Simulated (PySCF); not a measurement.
**BiO2 at other levels of theory**

Starting from one script, swap the method and compare what comes out for BiO2.

The runs use PySCF 2.14.0; method and basis as typed in the scripts.

6 further runs of the same task are left out: 1 for a known fault of the program, 5 that didn't finish.

## 1. The starting structure

BiO2: 3 atoms, charge 0, spin multiplicity 2.

Bond lengths: Bi1–O2 1.849 Å, Bi1–O3 2.028 Å. Angles: O2–Bi1–O3 100.7°.

## 2. The base run

File input.py:

```python
from pyscf import gto, dft

mol = gto.M(
    atom='Bi 0.1123 -0.1208 0.0102; O -0.6971 0.7499 1.426; O -0.7623 0.8201 -1.5588',
    basis='def2-svp',
    ecp={'Bi': 'def2-svp'},
    charge=0,
    spin=1,
    verbose=4,
)
mf = dft.UKS(mol, xc='olyp')
mf.kernel()
mf.stability(internal=True, external=True)
mf.dip_moment()
print('orbital energies (hartree):', [e[max(0, n-3):n+3].round(4) for e, n in zip(mf.mo_energy, mol.nelec)])
```

The run is started by

```sh
> OMP_NUM_THREADS=1 python input.py
```

What it wrote:

```text
PySCF version 2.14.0

[INPUT] verbose = 4
[INPUT] num. atoms = 3
[INPUT] num. electrons = 39
[INPUT] charge = 0
[INPUT] spin (= nelec alpha-beta = 2S) = 1
[INPUT] symmetry False subgroup None
[INPUT] Mole.unit = angstrom
[INPUT] Symbol           X                Y                Z      unit          X                Y                Z       unit  Magmom
[INPUT]  1 Bi     0.112300000000  -0.120800000000   0.010200000000 AA    0.212216243789  -0.228278915847   0.019275206471 Bohr   0.0
[INPUT]  2 O     -0.697100000000   0.749900000000   1.426000000000 AA   -1.317328081434   1.417105620811   2.694749453630 Bohr   0.0
[INPUT]  3 O     -0.762300000000   0.820100000000  -1.558800000000 AA   -1.440538224756   1.549764394756  -2.945705082972 Bohr   0.0

nuclear repulsion = 112.025940261334
number of shells = 22
number of NR pGTOs = 109
number of NR cGTOs = 54
basis = def2-svp
ecp = {'Bi': 'def2-svp'}

******** <class 'pyscf.dft.uks.UKS'> ********
method = UKS
initial guess = minao
damping factor = 0
level_shift factor = 0
DIIS = <class 'pyscf.scf.diis.CDIIS'>
diis_start_cycle = 1
diis_space = 8
diis_damp = 0
SCF conv_tol = 1e-09
SCF conv_tol_grad = None
SCF max_cycles = 50
direct_scf = True
direct_scf_tol = 1e-13
number electrons alpha = 20  beta = 19
XC library pyscf.dft.libxc version 7.0.0
    S. Lehtola, C. Steigemann, M. J.T. Oliveira, and M. A.L. Marques.,  SoftwareX 7, 1–5 (2018)
XC functionals = olyp
    N. C. Handy and A. J. Cohen.,  Mol. Phys. 99, 403 (2001)
    C. Lee, W. Yang, and R. G. Parr.,  Phys. Rev. B 37, 785 (1988)
    B. Miehlich, A. Savin, H. Stoll, and H. Preuss.,  Chem. Phys. Lett. 157, 200 (1989)
radial grids:
    Treutler-Ahlrichs [JCP 102, 346 (1995); DOI:10.1063/1.469408] (M4) radial grids

becke partition: Becke, JCP 88, 2547 (1988); DOI:10.1063/1.454033
pruning grids: <function nwchem_prune>
grids dens level: 3
symmetrized grids: False
atomic radii adjust function: <function treutler_atomic_radii_adjust>
small_rho_cutoff = 0
Set gradient conv threshold to 3.16228e-05
tot grids = 51608
init E= -338.723049627019
[... the frontier-level lines of each cycle are left out ...]

cycle= 1 E= -363.450780922027  delta_E= -24.7  |g|= 1.85  |ddm|= 9.35
cycle= 2 E= -358.92309372657  delta_E= 4.53  |g|= 3.37  |ddm|=  5.7
cycle= 3 E= -364.021755839987  delta_E= -5.1  |g|= 1.38  |ddm|= 3.63
cycle= 4 E= -362.800989423819  delta_E= 1.22  |g|= 1.92  |ddm|=  2.5
cycle= 5 E= -364.844345125852  delta_E= -2.04  |g|= 0.564  |ddm|= 1.79
cycle= 6 E= -364.538941112819  delta_E= 0.305  |g|= 0.941  |ddm|= 1.26
cycle= 7 E= -364.775494682862  delta_E= -0.237  |g|= 0.674  |ddm|= 0.465
cycle= 8 E= -364.84924244435  delta_E= -0.0737  |g|= 0.564  |ddm|= 0.112
cycle= 9 E= -364.989599870299  delta_E= -0.14  |g|= 0.263  |ddm|= 1.05
cycle= 10 E= -364.988180447616  delta_E= 0.00142  |g|= 0.265  |ddm|= 0.0927
cycle= 11 E= -365.013244668829  delta_E= -0.0251  |g|= 0.15  |ddm|= 0.111
cycle= 12 E= -365.022726096397  delta_E= -0.00948  |g|= 0.0636  |ddm|= 0.113
cycle= 13 E= -365.02475564663  delta_E= -0.00203  |g|= 0.0204  |ddm|= 0.0944
cycle= 14 E= -365.024977472493  delta_E= -0.000222  |g|= 0.0042  |ddm|= 0.0227
cycle= 15 E= -365.024991928107  delta_E= -1.45e-05  |g|= 0.00134  |ddm|= 0.0117
cycle= 16 E= -365.02499681715  delta_E= -4.89e-06  |g|= 0.000594  |ddm|= 0.0151
cycle= 17 E= -365.024997594686  delta_E= -7.78e-07  |g|= 0.000296  |ddm|= 0.00716
cycle= 18 E= -365.024997744413  delta_E= -1.5e-07  |g|= 0.000311  |ddm|= 0.00359
cycle= 19 E= -365.024997832122  delta_E= -8.77e-08  |g|= 0.000112  |ddm|= 0.00208
cycle= 20 E= -365.02499784216  delta_E= -1e-08  |g|= 6.46e-05  |ddm|= 0.000837
cycle= 21 E= -365.024997844666  delta_E= -2.51e-09  |g|= 1.18e-05  |ddm|= 0.00011
cycle= 22 E= -365.024997844749  delta_E= -8.36e-11  |g|= 6.84e-06  |ddm|= 9.74e-05
Extra cycle  E= -365.024997843674  delta_E= 1.08e-09  |g|= 4.6e-05  |ddm|= 5.43e-05
converged SCF energy = -365.024997843674  <S^2> = 0.76447719  2S+1 = 2.0144252
uhf_internal: lowest eigs of H = [0.00944357 0.02434989 0.12800146]
<class 'pyscf.dft.uks.UKS'> wavefunction is stable in the internal stability analysis
uhf_real2complex: lowest eigs of H = [4.08914245e-17 1.62667123e-02 3.10204688e-02]
<class 'pyscf.dft.uks.UKS'> wavefunction is stable in the real -> complex stability analysis
uhf_external: lowest eigs of H = [-0.0544863   0.00489009  0.01684684]
<class 'pyscf.dft.uks.UKS'> wavefunction has an UHF/UKS -> GHF/GKS instability
Dipole moment(X, Y, Z, Debye):  2.79378, -3.00545, -0.57619
orbital energies (hartree): [array([-0.2659, -0.2495, -0.2243, -0.1253, -0.0342, -0.0073]), array([-0.2748, -0.2305, -0.2141, -0.2026, -0.1215, -0.0264])]
```

It took 28 s on 1 thread of Arm Neoverse N1, shared host; peak memory 0.32 GiB.

In short: E(SCF) = -365.024998 Eh, ⟨S²⟩ = 0.764, μ = 4.14 D, internal stable; real -> complex stable; UHF/UKS -> GHF/GKS unstable.

## 3. Pbe

Run 1 changes functional: olyp → pbe.

input.py, as its differences from that of step 2:

```diff
@@ -10,3 +10,3 @@
 )
-mf = dft.UKS(mol, xc='olyp')
+mf = dft.UKS(mol, xc='pbe')
 mf.kernel()
```

The run is started by

```sh
> OMP_NUM_THREADS=1 python input.py
```

What it wrote:

```text
PySCF version 2.14.0

[INPUT] verbose = 4
[INPUT] num. atoms = 3
[INPUT] num. electrons = 39
[INPUT] charge = 0
[INPUT] spin (= nelec alpha-beta = 2S) = 1
[INPUT] symmetry False subgroup None
[INPUT] Mole.unit = angstrom
[INPUT] Symbol           X                Y                Z      unit          X                Y                Z       unit  Magmom
[INPUT]  1 Bi     0.112300000000  -0.120800000000   0.010200000000 AA    0.212216243789  -0.228278915847   0.019275206471 Bohr   0.0
[INPUT]  2 O     -0.697100000000   0.749900000000   1.426000000000 AA   -1.317328081434   1.417105620811   2.694749453630 Bohr   0.0
[INPUT]  3 O     -0.762300000000   0.820100000000  -1.558800000000 AA   -1.440538224756   1.549764394756  -2.945705082972 Bohr   0.0

nuclear repulsion = 112.025940261334
number of shells = 22
number of NR pGTOs = 109
number of NR cGTOs = 54
basis = def2-svp
ecp = {'Bi': 'def2-svp'}

******** <class 'pyscf.dft.uks.UKS'> ********
method = UKS
initial guess = minao
damping factor = 0
level_shift factor = 0
DIIS = <class 'pyscf.scf.diis.CDIIS'>
diis_start_cycle = 1
diis_space = 8
diis_damp = 0
SCF conv_tol = 1e-09
SCF conv_tol_grad = None
SCF max_cycles = 50
direct_scf = True
direct_scf_tol = 1e-13
number electrons alpha = 20  beta = 19
XC library pyscf.dft.libxc version 7.0.0
    S. Lehtola, C. Steigemann, M. J.T. Oliveira, and M. A.L. Marques.,  SoftwareX 7, 1–5 (2018)
XC functionals = pbe
    J. P. Perdew, K. Burke, and M. Ernzerhof.,  Phys. Rev. Lett. 77, 3865 (1996)
    J. P. Perdew, K. Burke, and M. Ernzerhof.,  Phys. Rev. Lett. 78, 1396 (1997)
    J. P. Perdew, K. Burke, and M. Ernzerhof.,  Phys. Rev. Lett. 77, 3865 (1996)
    J. P. Perdew, K. Burke, and M. Ernzerhof.,  Phys. Rev. Lett. 78, 1396 (1997)
radial grids:
    Treutler-Ahlrichs [JCP 102, 346 (1995); DOI:10.1063/1.469408] (M4) radial grids

becke partition: Becke, JCP 88, 2547 (1988); DOI:10.1063/1.454033
pruning grids: <function nwchem_prune>
grids dens level: 3
symmetrized grids: False
atomic radii adjust function: <function treutler_atomic_radii_adjust>
small_rho_cutoff = 0
Set gradient conv threshold to 3.16228e-05
tot grids = 51608
init E= -338.441305090676
[... the frontier-level lines of each cycle are left out ...]

cycle= 1 E= -363.095992057252  delta_E= -24.7  |g|= 1.89  |ddm|= 9.34
cycle= 2 E= -358.823960223545  delta_E= 4.27  |g|= 3.38  |ddm|= 5.61
cycle= 3 E= -363.767575118325  delta_E= -4.94  |g|= 1.35  |ddm|= 3.49
cycle= 4 E= -362.098537721042  delta_E= 1.67  |g|= 2.05  |ddm|= 2.56
cycle= 5 E= -364.550426108144  delta_E= -2.45  |g|= 0.538  |ddm|= 1.88
cycle= 6 E= -364.225383484614  delta_E= 0.325  |g|= 0.949  |ddm|= 1.25
cycle= 7 E= -364.468398988788  delta_E= -0.243  |g|= 0.673  |ddm|= 0.463
cycle= 8 E= -364.512689549063  delta_E= -0.0443  |g|= 0.611  |ddm|= 0.0781
cycle= 9 E= -364.611844152641  delta_E= -0.0992  |g|= 0.417  |ddm|= 0.153
cycle= 10 E= -364.539438088125  delta_E= 0.0724  |g|= 0.577  |ddm|= 1.07
cycle= 11 E= -364.552980744855  delta_E= -0.0135  |g|= 0.553  |ddm|= 0.0234
cycle= 12 E= -364.58000851648  delta_E= -0.027  |g|= 0.505  |ddm|= 0.0521
cycle= 13 E= -364.689869300407  delta_E= -0.11  |g|= 0.213  |ddm|= 0.26
cycle= 14 E= -364.71352977674  delta_E= -0.0237  |g|= 0.034  |ddm|= 0.173
cycle= 15 E= -364.713824749897  delta_E= -0.000295  |g|= 0.0272  |ddm|= 0.0569
cycle= 16 E= -364.714159418959  delta_E= -0.000335  |g|= 0.007  |ddm|= 0.0207
cycle= 17 E= -364.714175616488  delta_E= -1.62e-05  |g|= 0.00441  |ddm|= 0.00511
cycle= 18 E= -364.714187298838  delta_E= -1.17e-05  |g|= 0.000993  |ddm|= 0.00894
cycle= 19 E= -364.71418819567  delta_E= -8.97e-07  |g|= 0.00144  |ddm|= 0.00877
cycle= 20 E= -364.714190514265  delta_E= -2.32e-06  |g|= 0.00029  |ddm|= 0.0136
cycle= 21 E= -364.714190645134  delta_E= -1.31e-07  |g|= 8.37e-05  |ddm|= 0.00373
cycle= 22 E= -364.71419065382  delta_E= -8.69e-09  |g|= 2.89e-05  |ddm|= 0.000877
cycle= 23 E= -364.714190654498  delta_E= -6.77e-10  |g|= 4.57e-06  |ddm|= 0.000224
Extra cycle  E= -364.714190653895  delta_E= 6.03e-10  |g|= 3.55e-05  |ddm|= 3.88e-05
converged SCF energy = -364.714190653895  <S^2> = 0.75833781  2S+1 = 2.0083205
uhf_internal: lowest eigs of H = [0.00872768 0.02486097 0.13651205]
<class 'pyscf.dft.uks.UKS'> wavefunction is stable in the internal stability analysis

WARN: QR decomposition removed 1 vectors.

uhf_real2complex: lowest eigs of H = [0.01195757 0.02961465 0.07420476]
<class 'pyscf.dft.uks.UKS'> wavefunction is stable in the real -> complex stability analysis
uhf_external: lowest eigs of H = [-0.04590061  0.00221721  0.0133291 ]
<class 'pyscf.dft.uks.UKS'> wavefunction has an UHF/UKS -> GHF/GKS instability
Dipole moment(X, Y, Z, Debye):  2.72034, -2.92645, -0.51158
orbital energies (hartree): [array([-0.272 , -0.254 , -0.2299, -0.1335, -0.0411, -0.0139]), array([-0.2821, -0.2401, -0.2225, -0.2106, -0.1304, -0.0339])]
```

Wall time 29 s (1 thread of Arm Neoverse N1, shared host).

Result: E(SCF) = -364.714191 Eh, ⟨S²⟩ = 0.758, μ = 4.03 D, internal stable; real -> complex stable; UHF/UKS -> GHF/GKS unstable.

## 4. Bhandhlyp

Run 2 changes functional: olyp → bhandhlyp.

input.py, as its differences from that of step 2:

```diff
@@ -10,3 +10,3 @@
 )
-mf = dft.UKS(mol, xc='olyp')
+mf = dft.UKS(mol, xc='bhandhlyp')
 mf.kernel()
```

The run is started by

```sh
> OMP_NUM_THREADS=1 python input.py
```

What it wrote:

```text
PySCF version 2.14.0

[INPUT] verbose = 4
[INPUT] num. atoms = 3
[INPUT] num. electrons = 39
[INPUT] charge = 0
[INPUT] spin (= nelec alpha-beta = 2S) = 1
[INPUT] symmetry False subgroup None
[INPUT] Mole.unit = angstrom
[INPUT] Symbol           X                Y                Z      unit          X                Y                Z       unit  Magmom
[INPUT]  1 Bi     0.112300000000  -0.120800000000   0.010200000000 AA    0.212216243789  -0.228278915847   0.019275206471 Bohr   0.0
[INPUT]  2 O     -0.697100000000   0.749900000000   1.426000000000 AA   -1.317328081434   1.417105620811   2.694749453630 Bohr   0.0
[INPUT]  3 O     -0.762300000000   0.820100000000  -1.558800000000 AA   -1.440538224756   1.549764394756  -2.945705082972 Bohr   0.0

nuclear repulsion = 112.025940261334
number of shells = 22
number of NR pGTOs = 109
number of NR cGTOs = 54
basis = def2-svp
ecp = {'Bi': 'def2-svp'}

******** <class 'pyscf.dft.uks.UKS'> ********
method = UKS
initial guess = minao
damping factor = 0
level_shift factor = 0
DIIS = <class 'pyscf.scf.diis.CDIIS'>
diis_start_cycle = 1
diis_space = 8
diis_damp = 0
SCF conv_tol = 1e-09
SCF conv_tol_grad = None
SCF max_cycles = 50
direct_scf = True
direct_scf_tol = 1e-13
number electrons alpha = 20  beta = 19
XC library pyscf.dft.libxc version 7.0.0
    S. Lehtola, C. Steigemann, M. J.T. Oliveira, and M. A.L. Marques.,  SoftwareX 7, 1–5 (2018)
XC functionals = bhandhlyp
    A. D. Becke.,  J. Chem. Phys. 98, 1372 (1993)
    Defined through Gaussian implementation.
radial grids:
    Treutler-Ahlrichs [JCP 102, 346 (1995); DOI:10.1063/1.469408] (M4) radial grids

becke partition: Becke, JCP 88, 2547 (1988); DOI:10.1063/1.454033
pruning grids: <function nwchem_prune>
grids dens level: 3
symmetrized grids: False
atomic radii adjust function: <function treutler_atomic_radii_adjust>
small_rho_cutoff = 0
Set gradient conv threshold to 3.16228e-05
tot grids = 51608
init E= -337.731690561703
[... the frontier-level lines of each cycle are left out ...]

cycle= 1 E= -363.941109577847  delta_E= -26.2  |g|= 1.17  |ddm|= 9.07
cycle= 2 E= -363.442025077602  delta_E= 0.499  |g|= 1.53  |ddm|= 3.35
cycle= 3 E= -364.287859744555  delta_E= -0.846  |g|= 0.822  |ddm|= 1.68
cycle= 4 E= -364.601269517506  delta_E= -0.313  |g|= 0.136  |ddm|= 0.718
cycle= 5 E= -364.604547644835  delta_E= -0.00328  |g|= 0.154  |ddm|= 0.231
cycle= 6 E= -364.615902369306  delta_E= -0.0114  |g|= 0.019  |ddm|= 0.129
cycle= 7 E= -364.617319661482  delta_E= -0.00142  |g|= 0.00757  |ddm|= 0.0789
cycle= 8 E= -364.617563545465  delta_E= -0.000244  |g|= 0.00441  |ddm|= 0.0342
cycle= 9 E= -364.617641019059  delta_E= -7.75e-05  |g|= 0.00204  |ddm|= 0.0234
cycle= 10 E= -364.617661298349  delta_E= -2.03e-05  |g|= 0.00118  |ddm|= 0.0117
cycle= 11 E= -364.617669722668  delta_E= -8.42e-06  |g|= 0.000979  |ddm|= 0.0052
cycle= 12 E= -364.617680708154  delta_E= -1.1e-05  |g|= 0.000782  |ddm|= 0.00811
cycle= 13 E= -364.617693590651  delta_E= -1.29e-05  |g|= 0.000586  |ddm|= 0.013
cycle= 14 E= -364.617698898003  delta_E= -5.31e-06  |g|= 0.000547  |ddm|= 0.0076
cycle= 15 E= -364.617701515174  delta_E= -2.62e-06  |g|= 0.000452  |ddm|= 0.00521
cycle= 16 E= -364.617703741639  delta_E= -2.23e-06  |g|= 0.000354  |ddm|= 0.0044
cycle= 17 E= -364.617706340483  delta_E= -2.6e-06  |g|= 0.000283  |ddm|= 0.00597
cycle= 18 E= -364.617709235234  delta_E= -2.89e-06  |g|= 0.000154  |ddm|= 0.0101
cycle= 19 E= -364.617709982264  delta_E= -7.47e-07  |g|= 6.44e-05  |ddm|= 0.00631
cycle= 20 E= -364.617710032317  delta_E= -5.01e-08  |g|= 2.75e-05  |ddm|= 0.00161
cycle= 21 E= -364.617710035781  delta_E= -3.46e-09  |g|= 1.33e-05  |ddm|= 0.000369
cycle= 22 E= -364.617710036094  delta_E= -3.13e-10  |g|= 5.23e-06  |ddm|= 0.000107
Extra cycle  E= -364.617710036133  delta_E= -3.84e-11  |g|= 6.49e-06  |ddm|= 1.55e-05
converged SCF energy = -364.617710036133  <S^2> = 0.76563189  2S+1 = 2.0155713
uhf_internal: lowest eigs of H = [0.01983615 0.02489864 0.07388644]
<class 'pyscf.dft.uks.UKS'> wavefunction is stable in the internal stability analysis
uhf_real2complex: lowest eigs of H = [0.01990035 0.04657629 0.08891678]
<class 'pyscf.dft.uks.UKS'> wavefunction is stable in the real -> complex stability analysis
uhf_external: lowest eigs of H = [-0.03490452 -0.00353927  0.0007986 ]
<class 'pyscf.dft.uks.UKS'> wavefunction has an UHF/UKS -> GHF/GKS instability
Dipole moment(X, Y, Z, Debye):  3.19127, -3.43306, -1.09439
orbital energies (hartree): [array([-0.3654, -0.3423, -0.3359, -0.0824,  0.0108,  0.048 ]), array([-0.367 , -0.3479, -0.33  , -0.083 , -0.0774,  0.0224])]
```

Wall time 37 s (1 thread of Arm Neoverse N1, shared host); peak memory 0.32 GiB.

Result: E(SCF) = -364.617710 Eh, ⟨S²⟩ = 0.766, μ = 4.81 D, internal stable; real -> complex stable; UHF/UKS -> GHF/GKS unstable.

## 5. Side by side

| run | E(SCF) (hartree) | from base (eV) | cycles | gap, α spin (eV) | SCF dipole (D) | after the SCF |
| --- | --- | --- | --- | --- | --- | --- |
| base | -365.024998 | 0 | 22 | 2.69 | 4.14 | unstable: UHF/UKS -> GHF/GKS |
| pbe | -364.714191 | not comparable | 23 | 2.62 | 4.03 | unstable: UHF/UKS -> GHF/GKS |
| bhandhlyp | -364.617710 | not comparable | 22 | 6.90 | 4.81 | unstable: UHF/UKS -> GHF/GKS |

Wall time on 1 thread of Arm Neoverse N1, shared host, start-up included: base 28 s; pbe 29 s; bhandhlyp 37 s.

The α-spin gap between the frontier levels is 2.6 eV with pbe (0 % exact exchange) and 6.9 eV with bhandhlyp (50 %): exact exchange opens it. Total energies of different functionals can't be compared with each other; differences within one functional can.
